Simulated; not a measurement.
# InGaP₂: the γ surface of a lattice plane, part 3 of 4

Aim: map the energy of InGaP2 (R3m, No. 160; 12 atoms in the cell) over two coordinates, and find its wells, ridges and stiffness.

DFT LDA, scalar-relativistic, plane waves, PAW.

## Step 10: The run at (3/6, 4/6) of the map's two axes

File input.yaml:

```yaml
crystal:
  lattice:
    - [-1.9820002553, -3.4329251428, 0.0]
    - [1.9820002553, -3.4329251428, 0.0]
    - [0.3303333759, -4.0050793333, 19.5171696564]
  atoms:
    - { symbol: In, position: [0.8656200039, 0.8208266719, 0.2687599921] }
    - { symbol: In, position: [0.0322866706, -0.068062217, 0.6020933255] }
    - { symbol: In, position: [0.1989533373, 0.0430488941, 0.9354266588] }
    - { symbol: Ga, position: [-0.3840143571, -0.5120191428, 0.7680287142] }
    - { symbol: Ga, position: [0.2826523096, 0.265758635, 0.1013620475] }
    - { symbol: Ga, position: [0.4493189762, 0.3768697461, 0.4346953808] }
    - { symbol: P, position: [0.5563423198, 0.4084564264, 0.8873153604] }
    - { symbol: P, position: [0.2230089865, 0.1862342042, 0.2206486937] }
    - { symbol: P, position: [0.3896756531, 0.2973453153, 0.5539820271] }
    - { symbol: P, position: [0.8010525333, 0.7347367111, 0.3978949333] }
    - { symbol: P, position: [-0.0322808, -0.1541521778, 0.7312282666] }
    - { symbol: P, position: [0.6343858667, 0.6236256, 0.0645616] }
basis:
  ecutwfc: 420
kpoints:
  mp_grid: { grid: [8, 8, 2] }
hamiltonian:
  xc: lda
  pseudopotentials: { kind: paw, paw: { folder: soft_1 } }
scf:
  occupations: { method: gaussian, width: 0.05 }
output:
  forces: true
  stress: true
  eigenvalues: true
  write_density: true
  write_potential: true
  elf: true
  volumetric_format: npy
```

Command:

```sh
$ dft run input.yaml --threads 2 --pin off --max-ram 4096MiB --backend cpu --events-out ev --progress --plain --runs-dir out
```

What it wrote:

```text
Warning: <dir> the record states the generating functional pbe (its physics header spells it `PBE`), which answers neither for hamiltonian.xc's functional nor for the lda family's — results may be inconsistent (PPs are generated against a specific XC)
Warning: <dir> the record states the generating functional pbe (its physics header spells it `PBE`), which answers neither for hamiltonian.xc's functional nor for the lda family's — results may be inconsistent (PPs are generated against a specific XC)
Warning: <dir> the record states the generating functional pbe (its physics header spells it `PBE`), which answers neither for hamiltonian.xc's functional nor for the lda family's — results may be inconsistent (PPs are generated against a specific XC)
Warning: RAYON_NUM_THREADS=2 ignored (pool sized by the plan → 2); use --threads N
Engine: dft, aarch64-unknown-linux-gnu
Pseudopotentials: kind: paw
Pseudopotential: In, paw, valence charge 13, recommended cutoff 420 eV (normal), <dir>
Pseudopotential: Ga, paw, valence charge 13, recommended cutoff 420 eV (normal), <dir>
Pseudopotential: P, paw, valence charge 5, recommended cutoff 420 eV (normal), <dir>
Functional definition: SPW92
  exchange = slater_x
  correlation = pw_c
Crystal: 12 atoms, lattice volume = 265.592 Å³
Basis set: ecut = 420 eV, 5249 PW (Γ)
Bands: 66, of which v1, the nominal top of the filled ones, is band 54 counted from 1 (53 counted from 0)
Symmetry: 1 space group operations
Space group: P1 (ITA 1), of the structure as read, at distance tolerance 6.4e-5 Å
k-points: 68 of 128 (time reversal used)
Non-local potential: In, projectors of the file, l = 0: 2, l = 1: 2, l = 2: 2, l = 3: 1
Non-local potential: Ga, projectors of the file, l = 0: 2, l = 1: 2, l = 2: 3, l = 3: 1
Non-local potential: P, projectors of the file, l = 0: 2, l = 1: 2, l = 2: 1
PAW form: soft (Blöchl's): semilocal exchange-correlation on the pseudo side does not see the compensation charge
PAW frozen core: In, regenerated for the run's functional, and the local potential with it (the file was generated under x = pbe(κ = 0.804, μ = 0.2195149727645171), c = pbe(β = 0.06672455060314922))
PAW frozen core: Ga, regenerated for the run's functional, and the local potential with it (the file was generated under x = pbe(κ = 0.804, μ = 0.2195149727645171), c = pbe(β = 0.06672455060314922))
PAW frozen core: P, regenerated for the run's functional, and the local potential with it (the file was generated under x = pbe(κ = 0.804, μ = 0.2195149727645171), c = pbe(β = 0.06672455060314922))
PAW one-centre angular grid: In, 590 points (default); XC on 64 Gauss nodes
PAW one-centre angular grid: Ga, 590 points (default); XC on 64 Gauss nodes
PAW one-centre angular grid: P, 110 points (default); XC on 64 Gauss nodes
Initial density: superposition of atomic densities (chi_scale 0.1, normalization cell, long waves kept (reshape's long-wave potential 0.02 eV rms))
Initial wavefunctions: pseudopotential atomic-orbital guess
Functional: x = slater, c = lda
SCF iter   1: F=—  HF=-31852.265058 eV  |F-HF|=—  |Δ(HF+E_count)|=         —  Δρ=3.83e-2  dr2=4.77e0  ethr=3.10e-3  ⟨swp⟩=8.5  Hψ=20684  notcnv=0  defer=34
preconditioner: auto → Resta (q_TF=auto, 2.348 Å⁻¹)  ε∞=4.2  [insulator: Δε(μ)=0.756 eV  Ē_g=13.313 eV  σ=0.050 eV  W_gap=1.00  n_scr=70 (ndim 8)  ℏωp=23.7 eV  f_vac=0.000  D(μ)=0.00/eV (n_scr^D=0)  ε∞_Penn≈4.2]
SCF iter   2: F=—  HF=-31851.192333 eV  |F-HF|=—  |Δ(HF+E_count)|=    1.07e0  Δρ=2.18e-2  dr2=1.26e0  ethr=3.10e-3  ⟨swp⟩=2.6  Hψ=6618  notcnv=0  defer=319
SCF iter   3: F=—  HF=-31850.884869 eV  |F-HF|=—  |Δ(HF+E_count)|=   3.07e-1  Δρ=3.75e-3  dr2=4.15e-2  ethr=1.17e-3  ⟨swp⟩=4.0  Hψ=8745  notcnv=0  defer=319
SCF iter   4: F=—  HF=-31850.859841 eV  |F-HF|=—  |Δ(HF+E_count)|=   2.50e-2  Δρ=2.01e-3  dr2=1.11e-2  ethr=3.84e-5  ⟨swp⟩=2.1  Hψ=8418  notcnv=0  defer=320
SCF iter   5: F=—  HF=-31850.855408 eV  |F-HF|=—  |Δ(HF+E_count)|=   4.43e-3  Δρ=6.29e-4  dr2=1.44e-3  ethr=1.02e-5  ⟨swp⟩=2.0  Hψ=7817  notcnv=0  defer=320
SCF iter   6: F=—  HF=-31850.855712 eV  |F-HF|=—  |Δ(HF+E_count)|=   3.04e-4  Δρ=2.13e-4  dr2=1.24e-4  ethr=1.33e-6  ⟨swp⟩=3.0  Hψ=8203  notcnv=0  defer=320
SCF iter   7: F=—  HF=-31850.855739 eV  |F-HF|=—  |Δ(HF+E_count)|=   2.67e-5  Δρ=2.68e-5  dr2=4.63e-6  ethr=1.15e-7  ⟨swp⟩=2.0  Hψ=6670  notcnv=0  defer=320
SCF iter   8: F=—  HF=-31850.855792 eV  |F-HF|=—  |Δ(HF+E_count)|=   5.32e-5  Δρ=1.15e-5  dr2=6.49e-7  ethr=4.29e-9  ⟨swp⟩=2.1  Hψ=8129  notcnv=0  defer=320
SCF iter   9: F=-31850.855792 eV  HF=-31850.855792 eV  |F-HF|=9.79e-8  |Δ(HF+E_count)|=   2.07e-8  Δρ=5.67e-6  dr2=6.76e-8  ethr=9.26e-11  ⟨swp⟩=21.5  Hψ=40330  notcnv=0
SCF 1 converged in 9 iterations: F = -31850.855792 eV  dr2 = 6.76e-8
SCF converged after 9 iterations
Free energy (F): -31850.855792 eV
Harris-Foulkes:  -31850.855792 eV  (|F-HF|=9.79e-8)
Internal energy: -31850.855261 eV  (E = F + TS)
E sigma→0 (E₀):  -31850.855526 eV
Entropy (-TS):   -0.000531 eV (-0.044 meV/atom)
Fermi energy:    7.343094 eV
--- Per-component energies (eV) ---
  E_band       = -334.458894
  E_kinetic    = 1410.855032
  E_local      = -8964.356197  (includes V_loc(G=0)·N_el)
  E_nonlocal   = 919.500054
  E_hartree    = 4613.754190
  E_xc         = -1048.508684
  E_vxc        = -808.812373  (∫ρ·V_xc dr)
  E_paw        = -21132.386826  (= ΣΔE_a)
  E_vpaw       = -2119.144755  (= ΣTr[D̂ρ^β])
  E_aug_tail   = -0.000455  (compensation charges beyond the density's cutoff)
  E_ewald      = -7656.455531
  E_core_change = 6.743158  (= ΣΔE_core)
  E_smearing   = -0.000531  (= −TS)
  E_closure    = -0.000000  (closes the sum)
  Σ components = -31850.855792   (vs F -31850.855792, Δ=0.00e0)
--- Forces (eV/Å), atoms counted from 1 ---
  atom   1  In    -0.02443721    -0.01491160    -0.07642452
  atom   2  In    -0.00678182     0.00033702    -0.07326542
  atom   3  In    -0.39621871    -0.24071424     0.61383196
  atom   4  Ga    -0.01516349     0.05099378    -0.08777843
  atom   5  Ga    -0.13968654    -0.17612704     0.06877723
  atom   6  Ga    -0.00510607    -0.00202162    -0.07515738
  atom   7  P      0.00917255     0.05503425     0.05745153
  atom   8  P      0.08429626     0.04407980     0.12517157
  atom   9  P      0.00310367     0.00302930     0.08135079
  atom  10  P      0.01324348     0.00829335     0.07267230
  atom  11  P     -0.01207185    -0.00576764     0.04475499
  atom  12  P      0.48965131     0.27777472    -0.75141000
  max |Σ_I F_I| component: 2.54e-5 eV/Å
--- Stress (GPa, compression-positive) ---
       -1.122927      -0.277110       0.816165
       -0.277110      -0.305126       0.077767
        0.816165       0.077767      -0.448074
  P = ⅓ Tr σ = -0.6254 GPa (-6.254 kbar)
--- Band table (eV; the first three rows and the last of 68) ---
  k-point 0: bands = ["-7.8963", "-7.8239", "-7.8212", "-7.7544", "-7.7528", "-7.7069", "-7.6337", "-7.6337", "-7.5653", "-7.5652", "-7.5117", "-7.4449", "-7.4374", "-7.3765", "-7.3691", "-7.3409", "-7.3331", "-7.3178", "-7.2097", "-7.1851", "-7.1715", "-7.1179", "-7.1177", "-6.9945", "-6.9520", "-6.9516", "-6.9031", "-6.9017", "-6.7365", "-6.7354", "-5.1069", "-4.7826", "-4.5737", "-3.8629", "-3.6649", "-3.0372", "0.7716", "1.9674", "2.2595", "4.6057", "4.9289", "5.8486", "5.8551", "6.0701", "6.0816", "6.3305", "6.3834", "6.7138", "6.7765", "7.0034", "7.0333", "7.1171", "7.2756", "7.3067", "7.7903", "8.2908", "8.4741", "8.8346", "9.4258", "9.6504", "10.8038", "10.9138", "10.9329", "11.0944", "11.1007", "11.1718"]
  k-point 1: bands = ["-7.8963", "-7.8239", "-7.8212", "-7.7544", "-7.7528", "-7.7069", "-7.6337", "-7.6337", "-7.5653", "-7.5652", "-7.5117", "-7.4449", "-7.4374", "-7.3765", "-7.3691", "-7.3409", "-7.3331", "-7.3178", "-7.2097", "-7.1851", "-7.1715", "-7.1179", "-7.1177", "-6.9945", "-6.9520", "-6.9516", "-6.9031", "-6.9017", "-6.7365", "-6.7354", "-5.0903", "-4.8659", "-4.3983", "-4.1302", "-3.3955", "-3.1539", "1.0020", "1.3288", "3.1012", "3.6350", "5.8467", "5.8561", "5.9909", "6.0746", "6.0792", "6.2550", "6.3710", "6.4032", "6.7411", "6.7554", "6.9910", "7.0370", "7.2907", "7.2957", "8.0854", "8.2807", "8.5028", "8.9564", "9.3011", "9.6187", "10.7565", "10.8589", "10.9031", "11.1179", "11.2178", "11.2491"]
  k-point 2: bands = ["-7.8949", "-7.8294", "-7.8174", "-7.7553", "-7.7537", "-7.7053", "-7.6398", "-7.6293", "-7.5675", "-7.5647", "-7.5106", "-7.4477", "-7.4352", "-7.3889", "-7.3713", "-7.3703", "-7.3141", "-7.2915", "-7.2123", "-7.1851", "-7.1743", "-7.1230", "-7.1055", "-6.9971", "-6.9589", "-6.9500", "-6.9071", "-6.8906", "-6.7430", "-6.7342", "-4.9321", "-4.6205", "-4.3905", "-3.7351", "-3.4839", "-2.9014", "0.8730", "1.8988", "2.3761", "4.1925", "4.5591", "4.8128", "5.1721", "5.3813", "5.5586", "5.7875", "5.8003", "6.0367", "6.1379", "6.3073", "6.5054", "6.8138", "7.0401", "7.0983", "8.7804", "9.1155", "9.2878", "9.5237", "9.9074", "10.2973", "10.4831", "10.7963", "10.8731", "11.2222", "11.3429", "11.5081"]
  k-point 67: bands = ["-7.8984", "-7.8555", "-7.7990", "-7.7689", "-7.7431", "-7.7097", "-7.6652", "-7.6084", "-7.5797", "-7.5558", "-7.5178", "-7.5015", "-7.4653", "-7.4199", "-7.3872", "-7.3605", "-7.2900", "-7.2691", "-7.2387", "-7.1866", "-7.1323", "-7.0864", "-7.0755", "-7.0538", "-6.9894", "-6.9164", "-6.8709", "-6.8390", "-6.7731", "-6.7006", "-3.2049", "-2.9986", "-2.7163", "-2.6622", "-2.4155", "-2.1082", "0.3937", "0.7421", "0.8967", "1.0601", "1.3191", "1.5016", "3.8393", "4.0584", "4.4275", "4.4953", "4.5636", "4.6496", "4.9579", "5.1576", "5.4196", "5.8749", "6.0904", "6.1960", "7.7019", "8.6569", "8.7539", "8.9289", "9.3558", "9.5833", "9.8546", "10.5568", "10.7839", "10.9291", "11.6841", "11.7957"]
```

Wall time 2.5 min (2 threads of Arm Neoverse N1, shared host); peak memory 1 GiB.

Density in a lattice plane of the grid's cell (edges 3.96 and 19.93 Å, at 0.266 of the third edge), which holds Ga and P.

Values in e/Å³, 12 rows by 6 columns:
```
 0.76  1.10  0.48  0.66  0.66  0.50
 0.06  0.03  0.06  0.20  0.35  0.21
 0.13  0.04  0.05  0.15  0.52  0.47
 0.05  0.03  0.02  0.03  0.06  0.08
 0.27  0.50  0.63  0.68  0.35  0.27
 0.03  0.12  0.40  0.53  0.21  0.05
 0.08  0.12  0.45  3.61  0.66  0.14
 0.03  0.03  0.03  0.04  0.04  0.03
 0.53  0.69  0.49  0.16  0.10  0.18
 0.19  0.53  0.45  0.13  0.04  0.05
 0.26  2.22 10.78  0.51  0.24  0.22
 0.09  0.07  0.04  0.03  0.04  0.07
```
Columns run along the first of these edges and rows up along the second, over one cell in 6 and 12 even steps from the bottom left corner. Atoms in the plane (fractional): Ga at (0.28, 0.10), P at (0.39, 0.55).

ELF in the same plane.

Ten even steps from '0' (0.02) to '9' (0.84):
```
223663
226969
203898
100222
300333
200045
100012
288842
391193
039960
122022
222223
000110
221011
989525
847603
344300
300366
522356
110001
```
Columns run along the first of these edges and rows up along the second, over one cell in 6 and 20 even steps from the bottom left corner. Atoms in the plane (fractional): Ga at (0.28, 0.10), P at (0.39, 0.55).

Both are smooth fields of the valence electrons: close to the nuclei they are not physical.

The highest ELF values outside the cores: 0.91 on the P–Ga line, 0.9 Å from P; 0.90 in the shell around P, 0.7 Å from P; 0.90 on the P–In line, 0.9 Å from P.

Energy on the map's scale: 61 meV/Å².

## Step 11: Grid point (1/6, 2/6) of the map's two axes

File input.yaml:

```yaml
crystal:
  lattice:
    - [-1.9820002553, -3.4329251428, 0.0]
    - [1.9820002553, -3.4329251428, 0.0]
    - [0.3303333759, -1.7164625714, 19.5171696564]
  atoms:
    - { symbol: In, position: [0.955206668, 0.910413336, 0.2687599921] }
    - { symbol: In, position: [0.2329844458, 0.1326355582, 0.6020933255] }
    - { symbol: In, position: [0.5107622235, 0.3548577804, 0.9354266588] }
    - { symbol: Ga, position: [-0.1280047857, -0.2560095714, 0.7680287142] }
    - { symbol: Ga, position: [0.3164396587, 0.2995459842, 0.1013620475] }
    - { symbol: Ga, position: [0.5942174365, 0.5217682064, 0.4346953808] }
    - { symbol: P, position: [0.8521141066, 0.7042282132, 0.8873153604] }
    - { symbol: P, position: [0.296558551, 0.2597837688, 0.2206486937] }
    - { symbol: P, position: [0.5743363288, 0.482005991, 0.5539820271] }
    - { symbol: P, position: [0.9336841778, 0.8673683556, 0.3978949333] }
    - { symbol: P, position: [0.2114619556, 0.0895905778, 0.7312282666] }
    - { symbol: P, position: [0.6559064, 0.6451461333, 0.0645616] }
basis:
  ecutwfc: 420
kpoints:
  mp_grid: { grid: [8, 8, 2] }
hamiltonian:
  xc: lda
  pseudopotentials: { kind: paw, paw: { folder: soft_1 } }
scf:
  occupations: { method: gaussian, width: 0.05 }
output:
  forces: true
  stress: true
  eigenvalues: true
```

Command:

```sh
$ dft run input.yaml --threads 2 --pin off --max-ram 4096MiB --backend cpu --events-out ev --progress --plain --runs-dir out
```

What it wrote, shortened:

```text
[...]
SCF converged after 10 iterations
Free energy (F): -31850.678071 eV
[...]
E sigma→0 (E₀):  -31850.678070 eV
Entropy (-TS):   -0.000001 eV (-0.000 meV/atom)
Fermi energy:    7.441546 eV
[...]
--- Forces (eV/Å), atoms counted from 1 ---
  atom   1  In     0.00461623    -0.02886215    -0.08139895
  atom   2  In    -0.00241182    -0.01825602    -0.06873579
  atom   3  In     0.05290208    -0.48040140     0.57936704
[...]
  atom   5  Ga     0.10132636     0.00328180     0.12686513
  atom   6  Ga    -0.00008831    -0.00844980    -0.06835885
  atom   7  P     -0.05050057    -0.08233573    -0.08560687
  atom   8  P     -0.01206088     0.10893027     0.14444574
[...]
--- Stress (GPa, compression-positive) ---
       -0.297286       0.283421       0.287896
        0.283421      -0.830466       1.756392
        0.287896       1.756393       0.203385
  P = ⅓ Tr σ = -0.3081 GPa (-3.081 kbar)
--- Band table (eV; the first three rows and the last of 68) ---
[...]
```

It took 2 min on 2 threads of Arm Neoverse N1, shared host; peak memory 1 GiB.

On the map this point reads 74 meV/Å².

## Step 12: The same system, input altered

input.yaml: that of step 11 with these lines changed.

```diff
@@ -26,6 +26,8 @@
 scf:
-  occupations: { method: gaussian, width: 0.05 }
+  occupations: { method: fermi_dirac, width: 0.3 }
+  n_extra_bands: 0
+  max_iter: 75
 output:
   forces: true
+  eigenvalues: true
   stress: true
-  eigenvalues: true
```

Command:

```sh
$ dft run input.yaml --threads 2 --pin off --max-ram 4096MiB --backend cpu --events-out ev --progress --plain --runs-dir out
```

What it wrote:

```text
Error: inconsistent input (scf.n_extra_bands, scf.occupations.method): n_bands = 54 leaves no empty band above the 54 bands per channel that the deck's 108 electrons occupy, and the occupations search for the Fermi level (a smearing at a finite width, or tetrahedra): a level found among occupied bands alone can fill a metal as an insulator; raise scf.n_extra_bands until at least 55 bands are solved (omitted, it auto-derives to 72) (see scf.n_extra_bands in the input reference)
```

It took 0.19 s on 2 threads of Arm Neoverse N1, shared host; peak memory 0.073 GiB.

## Step 13: Why it ended so

The program refused the input before any cycle. It says: «inconsistent input (scf.n_extra_bands, scf.occupations.method): n_bands = 54 leaves no empty band above the 54 bands per channel that the deck's 108 electrons occupy ...»

The suspect setting: scf.occupations.method is fermi_dirac; scf.occupations.width is 0.3; scf.n_extra_bands is 0. Too few bands are solved: occupations with a smearing or a moment need empty bands above the filled ones.


## Step 14: Point (0/6, 1/6) of the map's two axes

File input.yaml:

```yaml
crystal:
  lattice:
    - [-1.9820002553, -3.4329251428, 0.0]
    - [1.9820002553, -3.4329251428, 0.0]
    - [0.3303333759, -0.5721541905, 19.5171696564]
  atoms:
    - { symbol: In, position: [1.0, 0.955206668, 0.2687599921] }
    - { symbol: In, position: [0.3333333333, 0.2329844458, 0.6020933255] }
    - { symbol: In, position: [0.6666666667, 0.5107622235, 0.9354266588] }
    - { symbol: Ga, position: [0.0, -0.1280047857, 0.7680287142] }
    - { symbol: Ga, position: [0.3333333333, 0.3164396587, 0.1013620475] }
    - { symbol: Ga, position: [0.6666666667, 0.5942174365, 0.4346953808] }
    - { symbol: P, position: [1.0, 0.8521141066, 0.8873153604] }
    - { symbol: P, position: [0.3333333333, 0.296558551, 0.2206486937] }
    - { symbol: P, position: [0.6666666667, 0.5743363288, 0.5539820271] }
    - { symbol: P, position: [1.0, 0.9336841778, 0.3978949333] }
    - { symbol: P, position: [0.3333333333, 0.2114619556, 0.7312282666] }
    - { symbol: P, position: [0.6666666667, 0.6559064, 0.0645616] }
basis:
  ecutwfc: 420
kpoints:
  mp_grid: { grid: [8, 8, 2] }
hamiltonian:
  xc: lda
  pseudopotentials: { kind: paw, paw: { folder: soft_1 } }
scf:
  occupations: { method: gaussian, width: 0.05 }
output:
  forces: true
  stress: true
  eigenvalues: true
```

Command:

```sh
$ dft run input.yaml --threads 2 --pin off --max-ram 4096MiB --backend cpu --events-out ev --progress --plain --runs-dir out
```

What it wrote, shortened:

```text
Warning: <dir> the record states the generating functional pbe (its physics header spells it `PBE`), which answers neither for hamiltonian.xc's functional nor for the lda family's — results may be inconsistent (PPs are generated against a specific XC)
[...]
Warning: RAYON_NUM_THREADS=2 ignored (pool sized by the plan → 2); use --threads N
[...]
Pseudopotentials: kind: paw
Pseudopotential: In, paw, valence charge 13, recommended cutoff 420 eV (normal), <dir>
Pseudopotential: Ga, paw, valence charge 13, recommended cutoff 420 eV (normal), <dir>
[...]
  atom   2  In     0.00421518    -0.00960596    -0.01470103
  atom   3  In     0.16611160    -0.28054597     0.34214373
  atom   4  Ga     0.01637012    -0.05943231    -0.02584871
  atom   5  Ga     0.10109305    -0.07399859     0.01568302
  atom   6  Ga     0.00312042    -0.00553597    -0.01554874
  atom   7  P      0.01256128    -0.04933473     0.00230938
  atom   8  P     -0.05375237     0.08742735     0.02859374
[...]
--- Stress (GPa, compression-positive) ---
       -0.174436       0.177513      -0.449285
        0.177513      -0.035484       0.993343
       -0.449285       0.993343      -0.401402
  P = ⅓ Tr σ = -0.2038 GPa (-2.038 kbar)
--- Band table (eV; the first three rows and the last of 68) ---
[...]
```

Run time: 2.2 min. Hardware: 2 threads of Arm Neoverse N1, shared host; peak memory 1 GiB.

Energy on the map's scale: 11 meV/Å².

## Step 15: Changing settings: mp_grid.shift [0.5, 0.5, 0.5]

input.yaml: that of step 14 with these lines changed.

```diff
@@ -21,3 +21,3 @@
 kpoints:
-  mp_grid: { grid: [8, 8, 2] }
+  mp_grid: { grid: [8, 8, 2], shift: [0.5, 0.5, 0.5] }
 hamiltonian:
@@ -29,3 +29,3 @@
   forces: true
+  eigenvalues: true
   stress: true
-  eigenvalues: true
```

Command:

```sh
$ dft run input.yaml --threads 2 --pin off --max-ram 4096MiB --backend cpu --events-out ev --progress --plain --runs-dir out
```

What it wrote, shortened:

```text
Warning: <dir> the record states the generating functional pbe (its physics header spells it `PBE`), which answers neither for hamiltonian.xc's functional nor for the lda family's — results may be inconsistent (PPs are generated against a specific XC)
[...]
Warning: RAYON_NUM_THREADS=2 ignored (pool sized by the plan → 2); use --threads N
[...]
Pseudopotentials: kind: paw
Pseudopotential: In, paw, valence charge 13, recommended cutoff 420 eV (normal), <dir>
Pseudopotential: Ga, paw, valence charge 13, recommended cutoff 420 eV (normal), <dir>
[...]
  atom   2  In     0.00419096    -0.00934207    -0.01286746
  atom   3  In     0.16597657    -0.28055734     0.34036086
  atom   4  Ga     0.01636616    -0.05783101    -0.02437723
  atom   5  Ga     0.10079462    -0.07169674     0.01745125
  atom   6  Ga     0.00309594    -0.00408856    -0.01470248
  atom   7  P      0.01236509    -0.05169535     0.00145788
  atom   8  P     -0.05362562     0.08617727     0.02745760
[...]
--- Stress (GPa, compression-positive) ---
       -0.156843       0.176841      -0.447136
        0.176841      -0.054816       0.999695
       -0.447136       0.999695      -0.366130
  P = ⅓ Tr σ = -0.1926 GPa (-1.926 kbar)
--- Band table (eV; the first three rows and the last of 64) ---
[...]
```

Run time: 1.8 min. Hardware: 2 threads of Arm Neoverse N1, shared host; peak memory 0.99 GiB.

```csv
run,ending,energy change,pressure (GPa),gap (eV),force (eV/Å),cycles,time
step 14,converged,0,-0.2,0.64,0.61,10,2.2 min
variant,converged,-0.9 meV/atom,-0.2,1.13,0.61,10,1.8 min
```

Changing the k-point mesh moves the energy by -0.9 meV/atom, and the gap on the mesh goes from 0.64 to 1.13 eV. The energy is not variational in the mesh, so the sign tells nothing. A gap read on a mesh depends on which points the mesh holds, and a coarse mesh shifts the density too.

[end of part 3 of 4]
